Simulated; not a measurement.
# NiO (Fm-3m): energies of magnetic orders, part 4 of 4

Which of a few magnetic orders of NiO (Fm-3m) is lowest at one geometry?

DFT PBE+U (U_eff = 6.2 eV on Ni 3d), scalar-relativistic, plane waves, PAW. Earlier steps stand in the parts before.

## (7) Relaxing the chosen order

input.yaml

```yaml
crystal:
  lattice:
    - [-2.1337896542, -2.1337896542, 4.2675793084]
    - [-4.2675793084, -2.1337896542, 2.1337896542]
    - [-2.1337896542, -4.2675793084, 2.1337896542]
  atoms:
    - { symbol: Ni, position: [0.0, 0.0, 0.0], spin: 1.86 }
    - { symbol: O, position: [1.25, -0.75, -0.75] }
    - { symbol: Ni, position: [0.5, 0.5, 0.5], spin: -1.86 }
    - { symbol: O, position: [1.75, -0.25, -0.25] }
basis:
  ecutwfc: 420
  ecutrho_ratio: 4
kpoints:
  mp_grid: { grid: [10, 10, 10] }
hamiltonian:
  xc: pbe
  hubbard: { sites: [{ species: Ni, l: d, u_eff: 6.2 }] }
scf:
  occupations: { method: gaussian, width: 0.05 }
  lower_state_search: "off"
output:
  forces: true
  stress: true
  eigenvalues: true
  populations: true
magnetization:
  spin_polarized: true
relax:
  f_tol: 0.01
  max_steps: 30
  cell: { stress_tol: 0.05 }
checkpoint:
  read: start.run
  write: ck
  compress: false
  write_wavefunctions: false
  write_every: 100000
```

The run starts from a saved state of the same cell, the folder start.run.

Run with:

```bash
$ dft run input.yaml --threads 2 --pin off --max-ram 5120MiB --backend cpu --events-out ev --progress --plain --runs-dir out
```

The program printed:

```text
Warning: checkpoint.read: spin seed differs: saved dcdbdf947074…, current 6b61528ce008…; the loaded state replaces the seed-built initial guess (but the starting_ns of a DFT+U solve that opens without the state's occupation matrices), so the run may converge into the producing seed's basin, or, where the symmetry group that follows from this deck's starting moments and starting_ns does not hold the saved magnetisation, lose that magnetisation at its first build. Where atoms have moved since the state was saved, this difference can also decide whether moments are moved with them. A self-consistent run of this deck without the state starts from its starting moments and, under a DFT+U term, its starting_ns
Warning: RAYON_NUM_THREADS=2 ignored (pool sized by the plan → 2); use --threads N
basis.fft_grid_basis auto: the FFT boxes are laid along the combinations [[1, 0, -1], [0, 1, -1], [0, 0, 1]] of the cell's own vectors, 3.018, 3.018 and 5.227 Å long. The dense box has 24×24×36 points. Along the cell's own vectors, as sized, it would have 36×36×36, 2.25 times as many. Of the 12 symmetry operations that the crystal satisfies within crystal.symmetry.tolerance (time reversal apart; of a slab, those that keep its plane) the dense box along the cell's own vectors carries 12, and the one as laid loses 8 of those. basis.fft_grid_basis: typed keeps the cell's own vectors: state it where this run's energies or levels are differenced outside the engine with another run's, or held beside a run that keeps those vectors.
Ni: projections on atomic orbitals take those of the free atom [Ne] 3s2 3p6 3d8 4s2, of charge +0.00 (hamiltonian.pseudopotentials.projection_atoms); the dataset's partial waves leave at most 1.6e-6 of an orbital's norm unspanned inside its sphere
O: projections on atomic orbitals take those of the free atom [He] 2s2 2p4, of charge +0.00 (hamiltonian.pseudopotentials.projection_atoms); the dataset's partial waves leave at most 1.9e-8 of an orbital's norm unspanned inside its sphere
Engine: dft, x86_64-unknown-linux-gnu
Pseudopotentials: kind: paw
Pseudopotential: Ni, paw, valence charge 18, recommended cutoff 420 eV (normal), Ni.paw
Pseudopotential: O, paw, valence charge 6, recommended cutoff 420 eV (normal), O.paw
Functional definition: PBE
  parameter kappa = 0.804
  parameter beta = 0.06672455060314922
  exchange = pbe_x(kappa = kappa, mu = beta*pi^2/3)
  correlation = pbe_c(beta = beta)
Crystal: 4 atoms, lattice volume = 38.861 Å³
Basis set: ecut = 420 eV, 731 PW (Γ), FFT grids on a1−a3, a2−a3, a3, exchange–correlation on 48×48×72 points (8 copies of the dense FFT grid, shifted against one another)
Bands: 32, of which v1, the nominal top of the filled ones, is band 24 counted from 1 (23 counted from 0)
Symmetry: 12 space group operations
Space group: R-3m (ITA 166), of the structure as read, at distance tolerance 3.4e-5 Å
Magnetic group: BNS 166.102 (UNI 1332), of the structure as read, at distance tolerance 3.4e-5 Å
k-points: 116 of 1000
Non-local potential: Ni, projectors of the file, l = 0: 3, l = 1: 2, l = 2: 3, l = 3: 1
Non-local potential: O, projectors of the file, l = 0: 2, l = 1: 2, l = 2: 1
PAW form: soft (Blöchl's): semilocal exchange-correlation on the pseudo side does not see the compensation charge
PAW one-centre angular grid: Ni, 590 points (default); XC on 64 Gauss nodes
PAW one-centre angular grid: O, 110 points (default); XC on 64 Gauss nodes
Initial density: read from a saved state, or passed on in memory by an earlier SCF of this step, an earlier step, the calling program or the single point that the run made first
Starting moments: Σ|m| = 3.72 μB on 2 of 4 sites; this step starts from the density that it was given
Initial wavefunctions: pseudopotential atomic-orbital guess
Functional: x = pbe(κ = 0.804, μ = 0.2195149727645171), c = pbe(β = 0.06672455060314922)
the translation (0.5, 0.5, 0.5) carries every atom to within crystal.symmetry.tolerance of an atom of its element with the starting moment reversed, but both spin channels are solved: the run starts from a saved state that isn't shown to keep it, or this solve from the single point that its walk made first
iter 1 solved again at ethr=9.98e-9 eV; its pass at ethr=3.10e-3 eV (dr2=4.79e-6 eV) is discarded
SCF iter   1: F=—  HF=-12809.619322 eV  |F-HF|=—  |Δ(HF+E_count)|=         —  Δρ=1.49e-5 (↑1.49e-5 ↓1.49e-5)  dr2=8.28e-8  dr2_m=2.81e-8  M=0.000 μB ∫|m|=3.631 μB  β_m=0.30  ethr=9.98e-9  ⟨swp⟩=3.3  Hψ=48511  notcnv=0
preconditioner: auto → none  [insulator: Δε(μ)=2.686 eV  Ē_g=14.504 eV  σ=0.050 eV  W_gap=1.00  n_scr=16 (ndim 8)  ℏωp=33.7 eV  f_vac=0.000  D(μ)=0.00/eV (n_scr^D=0)  ε∞_Penn≈6.4]
SCF iter   2: F=-12809.619322 eV  HF=-12809.619322 eV  |F-HF|=8.91e-9  |Δ(HF+E_count)|=   1.23e-8  Δρ=9.62e-6 (↑9.62e-6 ↓9.61e-6)  dr2=1.93e-8  dr2_m=1.64e-8  M=0.000 μB ∫|m|=3.631 μB  ethr=1.73e-10  ⟨swp⟩=6.1  Hψ=28128  notcnv=0
SCF 1 converged in 2 iterations: F = -12809.619322 eV  dr2 = 1.93e-8
relax step   1: F+E_penalty+E_count = -12809.61932232 eV  Δ(F+E_penalty+E_count) = +0.000e0 eV  max|allowed force component| = 3.006e-8 eV/Å  Δτ_max = 0.0000 Å  P = -2.079 GPa  Ω = 38.861 Å³  (2 SCF iters, dr2 threshold 1.00e-7 eV, accepted)
[... 13 lines left out ...]
relax step   2: F+E_penalty+E_count = -12809.62271826 eV  Δ(F+E_penalty+E_count) = -3.396e-3 eV  max|allowed force component| = 1.241e-10 eV/Å  Δτ_max = 0.0000 Å  P = -0.938 GPa  Ω = 38.616 Å³  energy of the carried Pulay correction = +1.062e-3 eV  (5 SCF iters, dr2 threshold 4.00e-7 eV, accepted)
[... 10 lines left out ...]
relax step   3: F+E_penalty+E_count = -12809.62416150 eV  Δ(F+E_penalty+E_count) = -1.443e-3 eV  max|allowed force component| = 1.118e-8 eV/Å  Δτ_max = 0.0000 Å  P = +0.017 GPa  Ω = 38.416 Å³  energy of the carried Pulay correction = +1.929e-3 eV  (5 SCF iters, dr2 threshold 4.00e-7 eV, accepted)
[... 13 lines left out ...]
relax step   4: F+E_penalty+E_count = -12809.62223719 eV  Δ(F+E_penalty+E_count) = +1.924e-3 eV  max|allowed force component| = 8.422e-8 eV/Å  Δτ_max = 0.0000 Å  P = -0.049 GPa  Ω = 38.416 Å³  stress off target by 5.58e-2 GPa  SCF on the basis re-selected at this cell (its energy is not comparable with the rows above)  (8 SCF iters)
[... 10 lines left out ...]
relax step   5: F+E_penalty+E_count = -12809.62228349 eV  Δ(F+E_penalty+E_count) = -4.631e-5 eV  max|allowed force component| = 7.789e-8 eV/Å  Δτ_max = 0.0000 Å  P = -0.000 GPa  Ω = 38.406 Å³  energy of the carried Pulay correction = +4.469e-5 eV  (4 SCF iters, dr2 threshold 7.79e-9 eV, accepted)
[... 10 lines left out ...]
relax step   6: F+E_penalty+E_count = -12809.62223857 eV  Δ(F+E_penalty+E_count) = +4.493e-5 eV  max|allowed force component| = 3.431e-8 eV/Å  Δτ_max = 0.0000 Å  P = -0.001 GPa  Ω = 38.406 Å³  stress off target by 1.43e-3 GPa  SCF on the basis re-selected at this cell (its energy is not comparable with the rows above)  (6 SCF iters)
basis re-selected at this cell: Δ(F+E_penalty+E_count) = +4.493e-5 eV, ΔP = -0.001 GPa vs the last step (what re-selecting the basis moved, of the pressure what is left beyond the Pulay correction that the steps carried, after the strain that the cell walked since its last selection, with what the two solves' SCF thresholds leave and, on support functions, any second-order correction that the steps lacked; it is no measure of the basis error at this ecutwfc). This SCF's stress stands 1.43e-3 GPa from its target on what of the cell is left free (relax.cell.stress_tol is 5.00e-2 GPa) and its largest allowed force component is 3.43e-8 eV/Å (relax.f_tol is 1.00e-2 eV/Å): within both
SCF converged after 6 iterations
Magnetization: 0.0000 μB (24.0000 up, 24.0000 down)
Absolute magnetization: 3.6237 μB (∫|ρ↑−ρ↓|, with the PAW one-centre terms)
Spin contamination: 1.9329 ħ² per cell (⟨S²⟩ above its minimum at these occupations)
Per-site moments (μB) at R_I (Å): [(1.6850600324770684, 0.8767383163065892), (-5.444512503142006e-9, 0.8767383163065892), (-1.6850600244735352, 0.8767383198875602), (-5.444512886935503e-9, 0.8767383163065899)]
Free energy (F): -12809.622239 eV
Harris-Foulkes:  -12809.622239 eV  (|F-HF|=1.82e-11)
Internal energy: -12809.622239 eV  (E = F + TS)
E sigma→0 (E₀):  -12809.622239 eV
Fermi energy:    13.423342 eV
--- Per-component energies (eV) ---
  E_band       = -759.219990
  E_kinetic    = 897.113430
  E_local      = -8154.644958  (includes V_loc(G=0)·N_el)
  E_nonlocal   = 1380.057653
  E_hartree    = 3344.846603
  E_xc         = -311.215573
  E_vxc        = -399.075782  (∫ρ·V_xc dr)
  E_hubbard    = 1.639022  (on-site DFT+U / exact-exchange correction)
  E_vhub       = -47.967036  (the Hubbard potential's part of the band-sum identity)
  E_paw        = -3578.877661  (= ΣΔE_a)
  E_vpaw       = -1124.402827  (= ΣTr[D̂ρ^β])
  E_aug_tail   = 0.006186  (compensation charges beyond the density's cutoff)
  E_ewald      = -6388.546943
  E_smearing   = -0.000000  (= −TS)
  E_closure    = 0.000000  (closes the sum)
  Σ components = -12809.622239   (vs F -12809.622239, Δ=0.00e0)
--- Forces (eV/Å), atoms counted from 1 ---
  atom   1  Ni    -0.00000000    -0.00000000     0.00000000
  atom   2  O      0.00000003     0.00000003    -0.00000003
  atom   3  Ni     0.00000000     0.00000000    -0.00000000
  atom   4  O     -0.00000003    -0.00000003     0.00000003
  max |Σ_I F_I| component: 0.00e0 eV/Å
--- Stress (GPa, compression-positive) ---
       -0.001070      -0.000181       0.000181
       -0.000181      -0.001070       0.000181
        0.000181       0.000181      -0.001070
  P = ⅓ Tr σ = -0.0011 GPa (-0.011 kbar)
--- Band table (eV; the first three rows and the last of 232) ---
  k-point 0 ↑: bands = ["-91.7653", "-89.5673", "-52.1344", "-52.1258", "-52.1258", "-49.9900", "-49.9793", "-49.9793", "-5.9851", "-4.6599", "5.0439", "5.8058", "5.8058", "7.3806", "7.3806", "7.6270", "8.4184", "8.4184", "9.7972", "11.2113", "11.2113", "11.2231", "11.2743", "11.2743", "14.8065", "16.1930", "16.1930", "18.9076", "23.2317", "27.0572", "27.0572", "30.9183"]
[... 3 lines left out ...]
Occupation matrices written to <dir>
--- Relaxed structure (4 steps of the walk, 4 accepted, 2 SCFs on fresh bases) ---
  F+E_penalty+E_count = -12809.62223857 eV   max|allowed force component| = 3.431e-8 eV/Å   (the final SCF, on the basis selected at the relaxed cell)
  cell:  # Å, volume = 38.4059 Å³
    - [-2.122860464631027, -2.122860464631027, 4.2491414852676614]
    - [-4.2491414852676614, -2.122860464631027, 2.122860464631027]
    - [-2.122860464631027, -4.2491414852676614, 2.122860464631027]
  atoms:
    - { symbol: Ni, position: [-5.451440555660311e-26, -4.2400088479881335e-26, 1.3931458726998852e-25] }
    - { symbol: O, position: [1.2500000005113763, -0.7499999994886243, -0.7499999994886243] }
    - { symbol: Ni, position: [0.5000000000000002, 0.49999999999999967, 0.49999999999999967] }
    - { symbol: O, position: [1.7499999994886242, -0.2500000005113757, -0.2500000005113759] }
--- Löwdin populations: 4 sites ---
  site symbol       q [e]    m [muB]
     0     Ni     16.8035     1.6839
     1      O      7.0752    -0.0000
     2     Ni     16.8035    -1.6839
     3      O      7.0752    -0.0000
  spilling = 0.005054 (of n_electrons = 48.000000)
```

It took 1.9 min on 2 threads of Intel Xeon at 2.50GHz (Skylake/Cascade Lake), shared host; peak memory 0.63 GiB.

How the relaxation went:

```csv
step,energy from step 1 (meV/atom),largest force component (eV/Å),pressure (GPa),volume (Å³/atom)
1,0.0,0.000,-2.08,9.715
2,-0.8,0.000,-0.94,9.654
3,-1.2,0.000,0.02,9.604
4,-0.7,0.000,-0.05,9.604
5,-0.7,0.000,0.00,9.601
6,-0.7,0.000,0.00,9.601
```

Step 1 is the start. Step 4 repeats a cell on a basis chosen anew, so the energy can jump there without a move. Step 6 repeats the geometry before it on a plane-wave basis chosen anew for the final cell, which leaves the energy as it was. The run keeps the 12 symmetry operations that it found, so it can't reach a distortion that breaks them.

This gives: volume 9.601 Å³/atom, pressure 0.00 GPa, mesh gap 2.77 eV, moments in the atoms' spheres Ni 1.69, -1.69 μB.

## (8) Results

The summary covers parts 1 to 4.

```
                  quantity                                                   value
              orders tried                                                       3
                    lowest  antiferromagnetic, propagation vector (1/2, 1/2, -1/2)
      largest moment there                                                 1.69 μB
             next above it                            ferromagnetic, 41.0 meV/atom
volume in the chosen order                                9.60 Å³/atom at 0.00 GPa
```

In words: Of the orders that kept their pattern, the lowest is: antiferromagnetic, propagation vector (1/2, 1/2, -1/2). The next lies 41.0 meV/atom higher. Under stress at this geometry, and so lower once relaxed: antiferromagnetic, propagation vector (1/2, 1/2, -1/2) (-2.1 GPa). Only these orders were tried, at zero temperature; the one found in experiment may not be among them. With a Hubbard U or exact exchange the result depends on the state in which the open shell ends, and a lower one can't be excluded.
